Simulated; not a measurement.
# Sn2GeTe3: properties of a relaxed candidate, part 4 of 4

Aim: for this structure of Sn2GeTe3, see whether it has a gap, which orbitals make up the states near it and how charge is shared, tighten the relaxation, test it by its phonons and get its elastic tensor.

DFT PBE, scalar-relativistic, plane waves, PAW.

## 6. Elastic constants, atoms relaxed

File input.yaml:

```yaml
crystal:
  lattice:
    - [3.9869437286, 2.3018630349, 3.6463056804]
    - [-3.9869437286, 2.3018630349, 3.6463056804]
    - [0.0, -4.6037260699, 3.6463056804]
  atoms:
    - { symbol: Sn, position: [0.3442323311, 0.3442323311, 0.3442323311] }
    - { symbol: Sn, position: [0.6557676689, 0.6557676689, 0.6557676689] }
    - { symbol: Ge, position: [0.0, 0.0, 0.0] }
    - { symbol: Te, position: [0.0, 0.0, 0.5] }
    - { symbol: Te, position: [0.0, 0.5, 0.0] }
    - { symbol: Te, position: [0.5, 0.0, 0.0] }
basis:
  ecutwfc: 420
kpoints:
  mp_grid: { grid: [6, 6, 6] }
hamiltonian:
  xc: pbe
scf:
  occupations: { method: fermi_dirac, width: 0.15 }
output:
  forces: true
  stress: true
  eigenvalues: true
elastic:
  mode: relaxed_ion
  amplitude: 0.005
  stencil: two_point
```

Command:

```
$ dft run input.yaml --threads 1 --pin off --max-ram 2560MiB --backend cpu --events-out ev --progress --plain --runs-dir out
```

Output:

```text
Warning: RAYON_NUM_THREADS=1 ignored (pool sized by the plan → 1); use --threads N
band count auto-derived: 59 (N_el = 90.0; filled up to band 45; 54 by the electrons, moments and atoms)
Engine: dft, x86_64-unknown-linux-gnu
Pseudopotentials: kind: paw
Pseudopotential: Sn, paw, valence charge 14, recommended cutoff 420 eV (normal), Sn.paw
Pseudopotential: Ge, paw, valence charge 14, recommended cutoff 420 eV (normal), Ge.paw
Pseudopotential: Te, paw, valence charge 16, recommended cutoff 420 eV (normal), Te.paw
Functional definition: PBE
  parameter kappa = 0.804
  parameter beta = 0.06672455060314922
  exchange = pbe_x(kappa = kappa, mu = beta*pi^2/3)
  correlation = pbe_c(beta = beta)
Crystal: 6 atoms, lattice volume = 200.782 Å³
Basis set: ecut = 420 eV, 3943 PW (Γ), exchange–correlation on 80×80×80 points (8 copies of the dense FFT grid, shifted against one another)
Bands: 59, of which v1, the nominal top of the filled ones, is band 45 counted from 1 (44 counted from 0)
Symmetry: 12 space group operations
Space group: R-3m (ITA 166), of the structure as read, at distance tolerance 5.9e-5 Å
k-points: 32 of 216
Non-local potential: Sn, projectors of the file, l = 0: 2, l = 1: 2, l = 2: 2, l = 3: 2
Non-local potential: Ge, projectors of the file, l = 0: 2, l = 1: 2, l = 2: 3, l = 3: 1
Non-local potential: Te, projectors of the file, l = 0: 2, l = 1: 2, l = 2: 2, l = 3: 2
PAW form: soft (Blöchl's): semilocal exchange-correlation on the pseudo side does not see the compensation charge
PAW one-centre angular grid: Sn, 590 points (default); XC on 64 Gauss nodes
PAW one-centre angular grid: Ge, 590 points (default); XC on 64 Gauss nodes
PAW one-centre angular grid: Te, 590 points (default); XC on 64 Gauss nodes
Initial density: superposition of atomic densities (neutral atoms: chi_scale 0, normalization atom), corrected by the library's trained network
Initial wavefunctions: pseudopotential atomic-orbital guess
Functional: x = pbe(κ = 0.804, μ = 0.2195149727645171), c = pbe(β = 0.06672455060314922)
SCF iter   1: F=—  HF=-37283.195160 eV  |F-HF|=—  |Δ(HF+E_count)|=         —  Δρ=1.71e-3  dr2=7.10e-3  ethr=1.77e-3  ⟨swp⟩=8.5  Hψ=8242  notcnv=0  defer=27
preconditioner: auto → Kerker (q_TF=auto, 2.387 Å⁻¹)  [metal: Δε(μ)=0.117 eV  Ē_g=9.004 eV  σ=0.150 eV  W_gap=0.19  n_scr=44 (ndim 8)  ℏωp=14.4 eV  f_vac=0.000  D(μ)=1.71/eV (n_scr^D=6)]
SCF iter   2: F=—  HF=-37283.192986 eV  |F-HF|=—  |Δ(HF+E_count)|=   2.17e-3  Δρ=9.22e-4  dr2=2.67e-3  ethr=7.89e-6  ⟨swp⟩=2.0  Hψ=3620  notcnv=0  defer=26
SCF iter   3: F=—  HF=-37283.193424 eV  |F-HF|=—  |Δ(HF+E_count)|=   4.39e-4  Δρ=4.03e-4  dr2=5.51e-4  ethr=2.97e-6  ⟨swp⟩=2.8  Hψ=2886  notcnv=0  defer=26
SCF iter   4: F=—  HF=-37283.193460 eV  |F-HF|=—  |Δ(HF+E_count)|=   3.58e-5  Δρ=1.63e-4  dr2=1.02e-4  ethr=6.12e-7  ⟨swp⟩=2.1  Hψ=2731  notcnv=0  defer=26
SCF iter   5: F=—  HF=-37283.193471 eV  |F-HF|=—  |Δ(HF+E_count)|=   1.08e-5  Δρ=8.49e-5  dr2=2.56e-5  ethr=1.14e-7  ⟨swp⟩=2.0  Hψ=2789  notcnv=0  defer=26
SCF iter   6: F=—  HF=-37283.193408 eV  |F-HF|=—  |Δ(HF+E_count)|=   6.29e-5  Δρ=4.70e-5  dr2=5.61e-6  ethr=2.85e-8  ⟨swp⟩=2.0  Hψ=2754  notcnv=0  defer=26
SCF iter   7: F=—  HF=-37283.193408 eV  |F-HF|=—  |Δ(HF+E_count)|=   1.31e-7  Δρ=1.50e-5  dr2=6.94e-7  ethr=6.23e-9  ⟨swp⟩=2.2  Hψ=3026  notcnv=0  defer=26
SCF iter   8: F=—  HF=-37283.193408 eV  |F-HF|=—  |Δ(HF+E_count)|=   6.55e-8  Δρ=4.78e-6  dr2=4.55e-8  ethr=7.71e-10  ⟨swp⟩=2.0  Hψ=2638  notcnv=0  defer=26
SCF iter   9: F=—  HF=-37283.193408 eV  |F-HF|=—  |Δ(HF+E_count)|=  9.31e-10  Δρ=1.83e-6  dr2=6.99e-9  ethr=5.05e-11  ⟨swp⟩=2.0  Hψ=2652  notcnv=0  defer=26
SCF iter  10: F=—  HF=-37283.193408 eV  |F-HF|=—  |Δ(HF+E_count)|=  3.64e-11  Δρ=3.02e-7  dr2=3.50e-10  ethr=7.77e-12  ⟨swp⟩=2.7  Hψ=3235  notcnv=0  defer=26
SCF iter  11: F=—  HF=-37283.193408 eV  |F-HF|=—  |Δ(HF+E_count)|=  1.24e-10  Δρ=9.88e-8  dr2=3.45e-11  ethr=3.89e-13 (applied; sched 1.00e-12)  ⟨swp⟩=2.0  Hψ=2326  notcnv=0  defer=33
SCF iter  12: F=—  HF=-37283.193408 eV  |F-HF|=—  |Δ(HF+E_count)|=  2.18e-11  Δρ=2.45e-8  dr2=2.23e-12  ethr=3.83e-14 (applied; sched 1.00e-12)  ⟨swp⟩=2.0  Hψ=2335  notcnv=0  defer=51
SCF iter  13: F=—  HF=-37283.193408 eV  |F-HF|=—  |Δ(HF+E_count)|=  1.46e-11  Δρ=6.48e-9  dr2=1.66e-13  ethr=2.48e-15 (applied; sched 1.00e-12)  ⟨swp⟩=2.0  Hψ=2326  notcnv=0  defer=61
SCF iter  14: F=-37283.193408 eV  HF=-37283.193408 eV  |F-HF|=7.28e-12  |Δ(HF+E_count)|=  1.46e-11  Δρ=2.76e-9  dr2=1.90e-14  ethr=1.00e-12  ⟨swp⟩=10.8  Hψ=7725  notcnv=0
SCF 1 converged in 14 iterations: F = -37283.193408 eV  dr2 = 1.90e-14
relax step   1: F+E_penalty+E_count = -37283.19340792 eV  Δ(F+E_penalty+E_count) = +0.000e0 eV  max|allowed force component| = 2.220e-4 eV/Å  Δτ_max = 0.0000 Å  (14 SCF iters, accepted)
Initial density: handed on by an earlier stage of this run
Initial wavefunctions: pseudopotential atomic-orbital guess (no wavefunctions were taken with the density)
iter 1 solved again at ethr=3.39e-7 eV; its pass at ethr=3.10e-3 eV (dr2=3.05e-4 eV) is discarded
SCF iter   1: F=—  HF=-37283.193483 eV  |F-HF|=—  |Δ(HF+E_count)|=         —  Δρ=1.19e-4  dr2=3.64e-5  ethr=3.39e-7  ⟨swp⟩=3.2  Hψ=13124  notcnv=0
preconditioner: auto → Kerker (q_TF=auto, 2.387 Å⁻¹)  [metal: Δε(μ)=0.108 eV  Ē_g=8.996 eV  σ=0.150 eV  W_gap=0.18  n_scr=44 (ndim 8)  ℏωp=14.4 eV  f_vac=0.000  D(μ)=1.79/eV (n_scr^D=6)]
SCF iter   2: F=—  HF=-37283.193411 eV  |F-HF|=—  |Δ(HF+E_count)|=   7.18e-5  Δρ=4.90e-5  dr2=8.71e-6  ethr=4.04e-8  ⟨swp⟩=2.0  Hψ=2222  notcnv=0
SCF iter   3: F=—  HF=-37283.193408 eV  |F-HF|=—  |Δ(HF+E_count)|=   3.18e-6  Δρ=6.86e-6  dr2=4.78e-7  ethr=9.68e-9  ⟨swp⟩=2.1  Hψ=2614  notcnv=0
SCF iter   4: F=—  HF=-37283.193408 eV  |F-HF|=—  |Δ(HF+E_count)|=   2.28e-7  Δρ=3.98e-6  dr2=8.85e-8  ethr=5.32e-10  ⟨swp⟩=2.0  Hψ=2484  notcnv=0
SCF iter   5: F=—  HF=-37283.193408 eV  |F-HF|=—  |Δ(HF+E_count)|=   1.44e-8  Δρ=1.08e-6  dr2=5.74e-9  ethr=9.83e-11  ⟨swp⟩=2.0  Hψ=2031  notcnv=0
SCF iter   6: F=—  HF=-37283.193408 eV  |F-HF|=—  |Δ(HF+E_count)|=   2.64e-9  Δρ=5.71e-7  dr2=8.13e-10  ethr=6.38e-12  ⟨swp⟩=2.0  Hψ=2895  notcnv=0
SCF iter   7: F=—  HF=-37283.193408 eV  |F-HF|=—  |Δ(HF+E_count)|=  2.55e-10  Δρ=2.50e-7  dr2=1.80e-10  ethr=9.03e-13 (applied; sched 1.00e-12)  ⟨swp⟩=2.0  Hψ=2853  notcnv=0
SCF iter   8: F=—  HF=-37283.193408 eV  |F-HF|=—  |Δ(HF+E_count)|=  1.02e-10  Δρ=1.01e-7  dr2=3.72e-11  ethr=2.00e-13 (applied; sched 1.00e-12)  ⟨swp⟩=2.0  Hψ=2854  notcnv=0
SCF iter   9: F=—  HF=-37283.193408 eV  |F-HF|=—  |Δ(HF+E_count)|=  2.18e-11  Δρ=3.03e-8  dr2=3.23e-12  ethr=4.13e-14 (applied; sched 1.00e-12)  ⟨swp⟩=2.0  Hψ=2859  notcnv=0
SCF iter  10: F=—  HF=-37283.193408 eV  |F-HF|=—  |Δ(HF+E_count)|=  1.46e-11  Δρ=1.23e-8  dr2=4.31e-13  ethr=3.59e-15 (applied; sched 1.00e-12)  ⟨swp⟩=2.0  Hψ=2382  notcnv=0
SCF iter  11: F=-37283.193408 eV  HF=-37283.193408 eV  |F-HF|=7.28e-12  |Δ(HF+E_count)|=  7.28e-12  Δρ=3.58e-9  dr2=2.86e-14  ethr=1.00e-12  ⟨swp⟩=4.9  Hψ=5886  notcnv=0
SCF 2 converged in 11 iterations: F = -37283.193408 eV  dr2 = 2.86e-14
relax step   2: F+E_penalty+E_count = -37283.19340793 eV  Δ(F+E_penalty+E_count) = -1.085e-8 eV  max|allowed force component| = 3.137e-5 eV/Å  Δτ_max = 0.0000 Å  (11 SCF iters, accepted)
iter 1 solved again at ethr=3.91e-7 eV; its pass at ethr=3.10e-3 eV (dr2=3.52e-4 eV) is discarded
SCF iter   1: F=—  HF=-37283.193469 eV  |F-HF|=—  |Δ(HF+E_count)|=         —  Δρ=9.98e-7  dr2=2.26e-9  ethr=3.91e-7  ⟨swp⟩=3.1  Hψ=13122  notcnv=0
eigensolver tolerance schedule: the retry pair's looser diagonalisation over-reported the residual by 155928.86 of it (diagonalisation noise at an unbounded share of the residual, at the tolerance the schedule requests for it); recorded, not acted on — ethr = c·dr2/N_el stays at c = 1.0e-1
SCF iter   2: F=—  HF=-37283.193408 eV  |F-HF|=—  |Δ(HF+E_count)|=   6.06e-5  Δρ=4.20e-7  dr2=3.28e-10  ethr=2.51e-12  ⟨swp⟩=4.1  Hψ=5452  notcnv=0
SCF iter   3: F=—  HF=-37283.193408 eV  |F-HF|=—  |Δ(HF+E_count)|=  7.28e-11  Δρ=2.82e-7  dr2=1.57e-10  ethr=3.64e-13 (applied; sched 1.00e-12)  ⟨swp⟩=2.0  Hψ=2068  notcnv=0
SCF iter   4: F=—  HF=-37283.193408 eV  |F-HF|=—  |Δ(HF+E_count)|=  1.46e-11  Δρ=1.80e-7  dr2=6.76e-11  ethr=1.75e-13 (applied; sched 1.00e-12)  ⟨swp⟩=1.0  Hψ=1888  notcnv=0
SCF iter   5: F=—  HF=-37283.193408 eV  |F-HF|=—  |Δ(HF+E_count)|=  1.46e-11  Δρ=1.44e-7  dr2=4.52e-11  ethr=7.51e-14 (applied; sched 1.00e-12)  ⟨swp⟩=1.0  Hψ=1888  notcnv=0
SCF iter   6: F=—  HF=-37283.193408 eV  |F-HF|=—  |Δ(HF+E_count)|=  7.28e-12  Δρ=1.02e-7  dr2=2.37e-11  ethr=5.03e-14 (applied; sched 1.00e-12)  ⟨swp⟩=1.0  Hψ=1888  notcnv=0
SCF iter   7: F=—  HF=-37283.193408 eV  |F-HF|=—  |Δ(HF+E_count)|=    0.00e0  Δρ=9.25e-8  dr2=1.93e-11  ethr=2.63e-14 (applied; sched 1.00e-12)  ⟨swp⟩=1.0  Hψ=1888  notcnv=0
SCF iter   8: F=—  HF=-37283.193408 eV  |F-HF|=—  |Δ(HF+E_count)|=  7.28e-12  Δρ=5.90e-8  dr2=7.93e-12  ethr=2.15e-14 (applied; sched 1.00e-12)  ⟨swp⟩=1.0  Hψ=1888  notcnv=0
SCF iter   9: F=—  HF=-37283.193408 eV  |F-HF|=—  |Δ(HF+E_count)|=  7.28e-12  Δρ=5.36e-8  dr2=6.45e-12  ethr=8.81e-15 (applied; sched 1.00e-12)  ⟨swp⟩=1.0  Hψ=1888  notcnv=0
SCF iter  10: F=-37283.193408 eV  HF=-37283.193408 eV  |F-HF|=0.00e0  |Δ(HF+E_count)|=  2.18e-11  Δρ=1.39e-9  dr2=7.03e-15  ethr=1.00e-12  ⟨swp⟩=4.3  Hψ=7690  notcnv=0
SCF 3 converged in 10 iterations: F = -37283.193408 eV  dr2 = 7.03e-15
Crystal: 6 atoms, lattice volume = 199.778 Å³
Basis set: ecut = 420 eV, 3927 PW (Γ), exchange–correlation on 80×80×80 points (8 copies of the dense FFT grid, shifted against one another)
Symmetry: 4 space group operations
k-points: 68 of 216
iter 1 solved again at ethr=7.41e-5 eV; its pass at ethr=3.10e-3 eV (dr2=6.67e-2 eV) is discarded
SCF iter   1: F=—  HF=-37283.228090 eV  |F-HF|=—  |Δ(HF+E_count)|=         —  Δρ=8.20e-3  dr2=7.21e-2  ethr=7.41e-5  ⟨swp⟩=1.9  Hψ=22213  notcnv=0
preconditioner: auto → Kerker (q_TF=auto, 2.389 Å⁻¹)  [metal: Δε(μ)=0.115 eV  Ē_g=9.013 eV  σ=0.150 eV  W_gap=0.19  n_scr=44 (ndim 8)  ℏωp=14.4 eV  f_vac=0.000  D(μ)=1.82/eV (n_scr^D=6)]
SCF iter   2: F=—  HF=-37283.202148 eV  |F-HF|=—  |Δ(HF+E_count)|=   2.59e-2  Δρ=4.07e-3  dr2=1.99e-2  ethr=7.41e-5  ⟨swp⟩=2.4  Hψ=7183  notcnv=0
SCF iter   3: F=—  HF=-37283.193279 eV  |F-HF|=—  |Δ(HF+E_count)|=   8.87e-3  Δρ=7.17e-4  dr2=1.43e-3  ethr=2.21e-5  ⟨swp⟩=2.4  Hψ=6553  notcnv=0
SCF iter   4: F=—  HF=-37283.192730 eV  |F-HF|=—  |Δ(HF+E_count)|=   5.49e-4  Δρ=2.84e-4  dr2=2.53e-4  ethr=1.59e-6  ⟨swp⟩=2.0  Hψ=6019  notcnv=0
SCF iter   5: F=—  HF=-37283.192665 eV  |F-HF|=—  |Δ(HF+E_count)|=   6.49e-5  Δρ=1.45e-4  dr2=7.73e-5  ethr=2.81e-7  ⟨swp⟩=2.1  Hψ=5668  notcnv=0
SCF iter   6: F=—  HF=-37283.192600 eV  |F-HF|=—  |Δ(HF+E_count)|=   6.47e-5  Δρ=3.75e-5  dr2=5.49e-6  ethr=8.58e-8  ⟨swp⟩=2.0  Hψ=6060  notcnv=0
SCF iter   7: F=—  HF=-37283.192603 eV  |F-HF|=—  |Δ(HF+E_count)|=   2.63e-6  Δρ=9.52e-6  dr2=4.94e-7  ethr=6.10e-9  ⟨swp⟩=2.0  Hψ=5985  notcnv=0
SCF iter   8: F=—  HF=-37283.192603 eV  |F-HF|=—  |Δ(HF+E_count)|=   9.42e-8  Δρ=4.14e-6  dr2=7.94e-8  ethr=5.49e-10  ⟨swp⟩=3.0  Hψ=8125  notcnv=0
SCF iter   9: F=—  HF=-37283.192603 eV  |F-HF|=—  |Δ(HF+E_count)|=   7.47e-9  Δρ=1.67e-6  dr2=1.13e-8  ethr=8.82e-11  ⟨swp⟩=2.0  Hψ=5712  notcnv=0
SCF iter  10: F=—  HF=-37283.192603 eV  |F-HF|=—  |Δ(HF+E_count)|=   4.29e-9  Δρ=5.41e-7  dr2=1.28e-9  ethr=1.26e-11  ⟨swp⟩=2.0  Hψ=5614  notcnv=0
SCF iter  11: F=—  HF=-37283.192603 eV  |F-HF|=—  |Δ(HF+E_count)|=  2.04e-10  Δρ=2.23e-7  dr2=2.52e-10  ethr=1.42e-12  ⟨swp⟩=3.0  Hψ=8723  notcnv=0
SCF iter  12: F=—  HF=-37283.192603 eV  |F-HF|=—  |Δ(HF+E_count)|=  7.28e-12  Δρ=9.76e-8  dr2=5.54e-11  ethr=2.80e-13 (applied; sched 1.00e-12)  ⟨swp⟩=2.0  Hψ=5720  notcnv=0
SCF iter  13: F=—  HF=-37283.192603 eV  |F-HF|=—  |Δ(HF+E_count)|=  7.28e-12  Δρ=3.32e-8  dr2=4.96e-12  ethr=6.16e-14 (applied; sched 1.00e-12)  ⟨swp⟩=2.0  Hψ=4875  notcnv=0
SCF iter  14: F=—  HF=-37283.192603 eV  |F-HF|=—  |Δ(HF+E_count)|=  7.28e-12  Δρ=8.18e-9  dr2=2.89e-13  ethr=5.51e-15 (applied; sched 1.00e-12)  ⟨swp⟩=2.0  Hψ=5046  notcnv=0
SCF iter  15: F=-37283.192603 eV  HF=-37283.192603 eV  |F-HF|=0.00e0  |Δ(HF+E_count)|=  7.28e-12  Δρ=2.98e-9  dr2=2.86e-14  ethr=1.00e-12  ⟨swp⟩=4.6  Hψ=12646  notcnv=0
SCF 4 converged in 15 iterations: F = -37283.192603 eV  dr2 = 2.86e-14
relax step   1: F+E_penalty+E_count = -37283.19260309 eV  Δ(F+E_penalty+E_count) = +0.000e0 eV  max|allowed force component| = 3.021e-2 eV/Å  Δτ_max = 0.0000 Å  (15 SCF iters, accepted)
[... from here on, the SCF cycles and remarks between the steps are left out ...]
relax step   2: F+E_penalty+E_count = -37283.19286352 eV  Δ(F+E_penalty+E_count) = -2.604e-4 eV  max|allowed force component| = 4.689e-4 eV/Å  Δτ_max = 0.0085 Å  (12 SCF iters, accepted)
relax step   3: F+E_penalty+E_count = -37283.19286357 eV  Δ(F+E_penalty+E_count) = -4.960e-8 eV  max|allowed force component| = 1.363e-6 eV/Å  Δτ_max = 0.0001 Å  (8 SCF iters, accepted)
relax step   1: F+E_penalty+E_count = -37283.19253365 eV  Δ(F+E_penalty+E_count) = +0.000e0 eV  max|allowed force component| = 2.944e-2 eV/Å  Δτ_max = 0.0000 Å  (15 SCF iters, accepted)
relax step   2: F+E_penalty+E_count = -37283.19278803 eV  Δ(F+E_penalty+E_count) = -2.544e-4 eV  max|allowed force component| = 8.446e-4 eV/Å  Δτ_max = 0.0082 Å  (12 SCF iters, accepted)
relax step   3: F+E_penalty+E_count = -37283.19278822 eV  Δ(F+E_penalty+E_count) = -1.884e-7 eV  max|allowed force component| = 5.809e-6 eV/Å  Δτ_max = 0.0002 Å  (9 SCF iters, accepted)
relax step   1: F+E_penalty+E_count = -37283.19223710 eV  Δ(F+E_penalty+E_count) = +0.000e0 eV  max|allowed force component| = 3.754e-2 eV/Å  Δτ_max = 0.0000 Å  (14 SCF iters, accepted)
relax step   2: F+E_penalty+E_count = -37283.19254081 eV  Δ(F+E_penalty+E_count) = -3.037e-4 eV  max|allowed force component| = 1.556e-3 eV/Å  Δτ_max = 0.0084 Å  (11 SCF iters, accepted)
relax step   3: F+E_penalty+E_count = -37283.19254133 eV  Δ(F+E_penalty+E_count) = -5.222e-7 eV  max|allowed force component| = 1.263e-6 eV/Å  Δτ_max = 0.0003 Å  (9 SCF iters, accepted)
relax step   1: F+E_penalty+E_count = -37283.19218525 eV  Δ(F+E_penalty+E_count) = +0.000e0 eV  max|allowed force component| = 3.731e-2 eV/Å  Δτ_max = 0.0000 Å  (15 SCF iters, accepted)
relax step   2: F+E_penalty+E_count = -37283.19250888 eV  Δ(F+E_penalty+E_count) = -3.236e-4 eV  max|allowed force component| = 2.914e-3 eV/Å  Δτ_max = 0.0080 Å  (11 SCF iters, accepted)
SCF iter   1: F=—  HF=-37283.192575 eV  |F-HF|=—  |Δ(HF+E_count)|=         —  Δρ=1.33e-5  dr2=2.87e-7  ethr=3.22e-9  ⟨swp⟩=7.6  Hψ=6869  notcnv=0  defer=56
preconditioner: auto → Kerker (q_TF=auto, 2.385 Å⁻¹)  [metal: Δε(μ)=0.094 eV  Ē_g=8.976 eV  σ=0.150 eV  W_gap=0.16  n_scr=44 (ndim 8)  ℏωp=14.3 eV  f_vac=0.000  D(μ)=1.77/eV (n_scr^D=6)]
SCF iter   2: F=—  HF=-37283.192511 eV  |F-HF|=—  |Δ(HF+E_count)|=   6.39e-5  Δρ=8.44e-6  dr2=1.27e-7  ethr=3.19e-10  ⟨swp⟩=2.0  Hψ=2380  notcnv=0  defer=56
SCF iter   3: F=—  HF=-37283.192511 eV  |F-HF|=—  |Δ(HF+E_count)|=   2.18e-9  Δρ=1.25e-6  dr2=2.45e-9  ethr=1.41e-10  ⟨swp⟩=2.1  Hψ=2263  notcnv=0  defer=56
SCF iter   4: F=—  HF=-37283.192511 eV  |F-HF|=—  |Δ(HF+E_count)|=  7.42e-10  Δρ=6.43e-7  dr2=8.63e-10  ethr=2.73e-12  ⟨swp⟩=2.0  Hψ=2842  notcnv=0  defer=56
SCF iter   5: F=—  HF=-37283.192511 eV  |F-HF|=—  |Δ(HF+E_count)|=  4.00e-10  Δρ=2.26e-7  dr2=1.53e-10  ethr=9.59e-13 (applied; sched 1.00e-12)  ⟨swp⟩=2.0  Hψ=2783  notcnv=0  defer=56
SCF iter   6: F=—  HF=-37283.192511 eV  |F-HF|=—  |Δ(HF+E_count)|=  5.82e-11  Δρ=1.04e-7  dr2=3.10e-11  ethr=1.70e-13 (applied; sched 1.00e-12)  ⟨swp⟩=2.0  Hψ=2798  notcnv=0  defer=57
SCF iter   7: F=—  HF=-37283.192511 eV  |F-HF|=—  |Δ(HF+E_count)|=  2.18e-11  Δρ=3.95e-8  dr2=6.97e-12  ethr=3.44e-14 (applied; sched 1.00e-12)  ⟨swp⟩=2.0  Hψ=2792  notcnv=0  defer=59
SCF iter   8: F=—  HF=-37283.192511 eV  |F-HF|=—  |Δ(HF+E_count)|=  7.28e-12  Δρ=1.27e-8  dr2=4.71e-13  ethr=7.74e-15 (applied; sched 1.00e-12)  ⟨swp⟩=2.0  Hψ=2229  notcnv=0  defer=59
SCF iter   9: F=-37283.192511 eV  HF=-37283.192511 eV  |F-HF|=0.00e0  |Δ(HF+E_count)|=  7.28e-12  Δρ=3.84e-9  dr2=3.24e-14  ethr=1.00e-12  ⟨swp⟩=5.0  Hψ=5976  notcnv=0
SCF 18 converged in 9 iterations: F = -37283.192511 eV  dr2 = 3.24e-14
relax step   3: F+E_penalty+E_count = -37283.19251086 eV  Δ(F+E_penalty+E_count) = -1.984e-6 eV  max|allowed force component| = 2.540e-6 eV/Å  Δτ_max = 0.0007 Å  (9 SCF iters, accepted)
iter 1 solved again at ethr=1.00e-12 eV; its pass at ethr=3.10e-3 eV (dr2=1.95e-10 eV) is discarded
SCF iter   1: F=—  HF=-37283.192575 eV  |F-HF|=—  |Δ(HF+E_count)|=         —  Δρ=5.98e-7  dr2=2.24e-10  ethr=1.00e-12  ⟨swp⟩=2.0  Hψ=7580  notcnv=0
SCF iter   2: F=—  HF=-37283.192511 eV  |F-HF|=—  |Δ(HF+E_count)|=   6.39e-5  Δρ=3.03e-7  dr2=4.79e-11  ethr=2.49e-13 (applied; sched 1.00e-12)  ⟨swp⟩=3.9  Hψ=4427  notcnv=0
SCF iter   3: F=—  HF=-37283.192511 eV  |F-HF|=—  |Δ(HF+E_count)|=  2.18e-11  Δρ=1.94e-7  dr2=2.19e-11  ethr=5.33e-14 (applied; sched 1.00e-12)  ⟨swp⟩=2.0  Hψ=2536  notcnv=0
SCF iter   4: F=—  HF=-37283.192511 eV  |F-HF|=—  |Δ(HF+E_count)|=  1.46e-11  Δρ=1.30e-7  dr2=1.07e-11  ethr=2.44e-14 (applied; sched 1.00e-12)  ⟨swp⟩=2.0  Hψ=2048  notcnv=0
SCF iter   5: F=—  HF=-37283.192511 eV  |F-HF|=—  |Δ(HF+E_count)|=  7.28e-12  Δρ=9.03e-8  dr2=5.13e-12  ethr=1.19e-14 (applied; sched 1.00e-12)  ⟨swp⟩=1.0  Hψ=1888  notcnv=0
SCF iter   6: F=—  HF=-37283.192511 eV  |F-HF|=—  |Δ(HF+E_count)|=    0.00e0  Δρ=7.00e-8  dr2=3.07e-12  ethr=5.69e-15 (applied; sched 1.00e-12)  ⟨swp⟩=1.0  Hψ=1888  notcnv=0
SCF iter   7: F=—  HF=-37283.192511 eV  |F-HF|=—  |Δ(HF+E_count)|=  7.28e-12  Δρ=4.82e-8  dr2=1.45e-12  ethr=3.41e-15 (applied; sched 1.00e-12)  ⟨swp⟩=1.0  Hψ=1888  notcnv=0
SCF iter   8: F=—  HF=-37283.192511 eV  |F-HF|=—  |Δ(HF+E_count)|=    0.00e0  Δρ=1.48e-8  dr2=1.35e-13  ethr=1.61e-15 (applied; sched 1.00e-12)  ⟨swp⟩=2.0  Hψ=2818  notcnv=0
SCF iter   9: F=-37283.192511 eV  HF=-37283.192511 eV  |F-HF|=7.28e-12  |Δ(HF+E_count)|=    0.00e0  Δρ=5.39e-10  dr2=3.75e-16  ethr=1.00e-12  ⟨swp⟩=4.2  Hψ=5792  notcnv=0
SCF 19 converged in 9 iterations: F = -37283.192511 eV  dr2 = 3.75e-16
Crystal: 6 atoms, lattice volume = 200.780 Å³
Basis set: ecut = 420 eV, 3939 PW (Γ), exchange–correlation on 80×80×80 points (8 copies of the dense FFT grid, shifted against one another)
```

Wall time 23 min (1 thread of Intel Xeon at 2.50GHz (Skylake/Cascade Lake), shared host).

Time ran out before the run ended; nothing from it is used below.

## 7. Outcome

This closing draws on all 4 parts.

| quantity | value |
| --- | --- |
| gap | none (metal) |
| states at the Fermi level | 0.68 per eV per cell |
| Bader charges | Sn +0.64, Ge +0.43, Te -0.57 e |

**Reading.** Bands cross the Fermi level: a metal at this level of theory. Of the projected weight within 0.25 eV of the Fermi level, the largest part is Te 5p (55 %) and Sn 5p (32 %). Bader charges go up to 0.6 e. These runs have no spin-orbit coupling; with Te it would split and shift bands.
